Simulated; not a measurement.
# GaBN (quartet): inputs that go wrong

3 inputs are run for GaBN (quartet) as typed; the log has to tell whether the result can be used and what must change.

Method: the settings change from run to run; program: unnamed code, Gaussian basis.

## Step 1: What is computed

The geometry is a PBE0/def2-TZVP stationary point (not a proven minimum) of the parent state, kept for this charge and spin. No spin-orbit coupling is included. The filled d shell of Ga may be among the frozen orbitals whatever the setting's name suggests; the logs give the count.

3 atoms, charge 0, spin multiplicity 4.

Atoms are counted from 1 here; the program's logs count them from 0.

Bond lengths: B1–N2 1.262 Å, N2–Ga3 1.878 Å. Angles: B1–N2–Ga3 180.0°.

## Step 2: Try 1

The input, in.yaml:

```yaml
crystal:
  periodic: [false, false, false]
  atoms:
    - {symbol: B, position_ang: [0.000000, 0.000000, -1.467200]}
    - {symbol: N, position_ang: [0.000000, 0.000000, -0.205200]}
    - {symbol: Ga, position_ang: [0.000000, 0.000000, 1.672400]}
basis:
  gaussian: {orbitals: "6-31G*"}
magnetization: {spin_polarized: true, initial_magnetization: 3}
hamiltonian: {xc: {name: B3LYP}, pseudopotentials: {relativity: none}}
correlation: {method: ccsd, electrons: outside_noble_gas}
symmetry: c1
output: {forces: true}
```

Run with:

```sh
dft run in.yaml --threads 1 --pin off --events-out ev --progress --plain --max-ram 2393MiB
```

Log:

```text
Error: YAML parse error: error: line 12 column 1: unknown field `symmetry`, expected one of crystal, accuracy, basis, kpoints, hamiltonian, magnetization, projection, total_charge, correlation, batch, efield, external_charges, scf, relax, neb, saddle, md, ramp, phonons, dielectric, real_time, elastic, magnetic_configurations, gw, evaluate, workflow, output, checkpoint, execution
  --> <input>:12:1
   |
10 | hamiltonian: {xc: {name: B3LYP}, pseudopotentials: {relativity: n…
11 | correlation: {method: ccsd, electrons: outside_noble_gas}
12 | symmetry: c1
   | ^ unknown field `symmetry`, expected one of crystal, accuracy, basis, kpoints, hamiltonian, magnetization, projection, total_charge, correlation, batch, efield, external_charges, scf, relax, neb, saddle, md, ramp, phonons, dielectric, real_time, elastic, magnetic_configurations, gw, evaluate, workflow, output, checkpoint, execution
13 | output: {forces: true}
   |
```

Run time: 0.03 s. Hardware: 1 thread of AMD EPYC 9R45, shared host.

What is wrong: The run was refused. The input holds a key that the program doesn't read here. To mend it, remove it or spell it as the reference does. The input holds other settings too (on B3LYP orbitals).

## Step 3: Try 2

The input, in.yaml:

```yaml
crystal:
  periodic: [false, false, false]
  atoms:
    - {symbol: B, position_ang: [0.050000, 0.300000, -0.155200]}
    - {symbol: N, position_ang: [0.000000, 0.000000, -0.205200]}
    - {symbol: Ga, position_ang: [0.000000, 0.000000, 1.672400]}
basis:
  gaussian: {orbitals: 6-31G}
magnetization: {spin_polarized: true, initial_magnetization: 3}
correlation: {method: ccsd, electrons: valence}
```

Launched as before.

Log:

```text
Functional definition: HF
  name "HF"
  cite "Fock, Z. Phys. 61, 126 (1930) doi:10.1007/BF01340294"
  parent pbe
  exchange = exact_x
  correlation = 0
513 factors; integrals over basis functions are off by at most 1.3e-4 eV
mean field evaluation 1: about -54066.3635 eV, gradient 2.8e1 eV
mean field evaluation 2: about -54067.0153 eV, gradient 2.8e1 eV
mean field evaluation 4: about -54070.8106 eV, gradient 2.6e0 eV
mean field evaluation 8: about -54070.9253 eV, gradient 3.1e-1 eV
mean field evaluation 16: about -54070.9302 eV, gradient 2.2e-6 eV
mean field evaluation 32: about -54068.9063 eV, gradient 6.4e-1 eV
mean field evaluation 64: about -54067.9578 eV, gradient 3.2e-3 eV
mean field evaluation 96: about -54067.1586 eV, gradient 1.9e0 eV
mean field -54070.93016437 eV, -1987.0700329479 hartree, gradient 2.2e-6 eV, S^2 3.751647; 2 other end points of the search recorded, 0 dependent functions left out
determinant -54070.93016437 eV, -1987.0700329479 hartree, with singles and doubles -54077.33491079 eV, -1987.3054030375 hartree
determinant -54068.93410000 eV, -1986.9966789351 hartree, with singles and doubles -54075.44210200 eV, -1987.2358435973 hartree
determinant -54067.95778019 eV, -1986.9607998441 hartree, with singles and doubles -54074.46595134 eV, -1987.1999707222 hartree
11 core orbitals not correlated: weight in the atoms' cores, before any rotation towards them, 0.994 or more for the frozen orbitals, at most 0.004 for the correlated occupied ones
reference -54070.93016437 eV, -1987.0700329479 hartree; 12, 9 occupied and 24, 27 virtual orbitals, 513 factors
second order -6.49862684 eV of doubles, -0.00000000 eV of singles
cycle   1  -6.40473833 eV  change    8.1e-6 eV  update   1.5e-3
cycle   2  -6.40556446 eV  change   -8.3e-4 eV  update   9.9e-4
cycle   3  -6.40555269 eV  change    1.2e-5 eV  update   5.3e-4
cycle   4  -6.40536490 eV  change    1.9e-4 eV  update   2.6e-4
cycle   5  -6.40582066 eV  change   -4.6e-4 eV  update   7.9e-5
cycle   6  -6.40587631 eV  change   -5.6e-5 eV  update   2.7e-5
cycle   7  -6.40585704 eV  change    1.9e-5 eV  update   1.0e-5
Total energy: -54077.33602142 eV, -1987.3054438522 hartree
```

Wall time 1.3 s (1 thread of AMD EPYC 9R45, shared host).

What is wrong: The run converged, which proves nothing about the input. One atom lies on top of another. The shortest distance is 0.31 Å, against 1.26 Å in the geometry of step 1. Its energy belongs to another geometry. To mend it, restore its position.

## Step 4: Try 3

The input, in.yaml:

```yaml
crystal:
  periodic: [false, false, false]
  atoms:
    - {symbol: B, position_ang: [0.000000, 0.000000, -1.467200]}
    - {symbol: N, position_ang: [0.000000, 0.000000, -0.205200]}
    - {symbol: Ga, position_ang: [0.000000, 0.000000, 1.672400]}
basis:
  gaussian: {orbitals: cc-pVDZ}
magnetization: {spin_polarized: false, initial_magnetization: 3}
correlation: {active_space: {ras: {orbitals: [9, 3, 32], electrons: 22, max_holes: 2, max_particles: 2}, fixed_orbitals: true}}
scf: {lower_state_search: full}
```

Same command.

Log:

```text
Functional definition: HF
  name "HF"
  cite "Fock, Z. Phys. 61, 126 (1930) doi:10.1007/BF01340294"
  parent pbe
  exchange = exact_x
  correlation = 0
593 factors; integrals over basis functions are off by at most 1.2e-3 eV
mean field evaluation 1: about -54478.9096 eV, gradient 3.5e1 eV
mean field evaluation 2: about -54478.9885 eV, gradient 3.5e1 eV
mean field evaluation 4: about -54483.2755 eV, gradient 4.2e0 eV
mean field evaluation 8: about -54483.4493 eV, gradient 3.2e-1 eV
mean field evaluation 16: about -54478.3759 eV, gradient 2.5e1 eV
mean field evaluation 32: about -54481.8903 eV, gradient 3.0e-1 eV
mean field evaluation 64: about -54481.4713 eV, gradient 2.6e-5 eV
mean field evaluation 96: about -54481.1598 eV, gradient 3.6e0 eV
mean field evaluation 128: about -54483.2770 eV, gradient 4.3e0 eV
mean field evaluation 160: about -54410.3838 eV, gradient 8.1e1 eV
mean field evaluation 192: about -54408.1029 eV, gradient 5.9e1 eV
mean field evaluation 224: about -54481.3296 eV, gradient 1.1e0 eV
mean field evaluation 256: about -54483.4500 eV, gradient 2.9e-6 eV
mean field evaluation 288: about -54481.3757 eV, gradient 1.6e-3 eV
mean field -54483.45004988 eV, -2002.2298591241 hartree, gradient 5.2e-6 eV, S^2 3.750000; 13 other end points of the search recorded, 0 dependent functions left out
reference -54483.45004988 eV, -2002.2298591241 hartree; 23, 20 occupied and 32, 35 virtual orbitals, 593 factors
Error: 22 electrons in 44 orbitals form no window around the highest filled level of the reference
```

It took 2 s on 1 thread of AMD EPYC 9R45, shared host.

What is wrong: The run stopped with an error. The electron count of the restricted space is wrong. Cure: count the correlated electrons again.

## Step 5: How the runs ended

| try | level | ended | cause | time |
| --- | --- | --- | --- | --- |
| 1 | CCSD/6-31G* | refused | the input holds a key that the program doesn't read here | 0.03 s |
| 2 | CCSD on UHF/6-31G | converged | one atom lies on top of another | 1.3 s |
| 3 | CISD/cc-pVDZ | stopped by an error | the electron count of the restricted space is wrong | 2 s |

1 refused, 1 converged, 1 stopped by an error. The input that converges on a wrong geometry or spin is the dangerous one: no error points at it, so geometry and ⟨S²⟩ have to be checked.
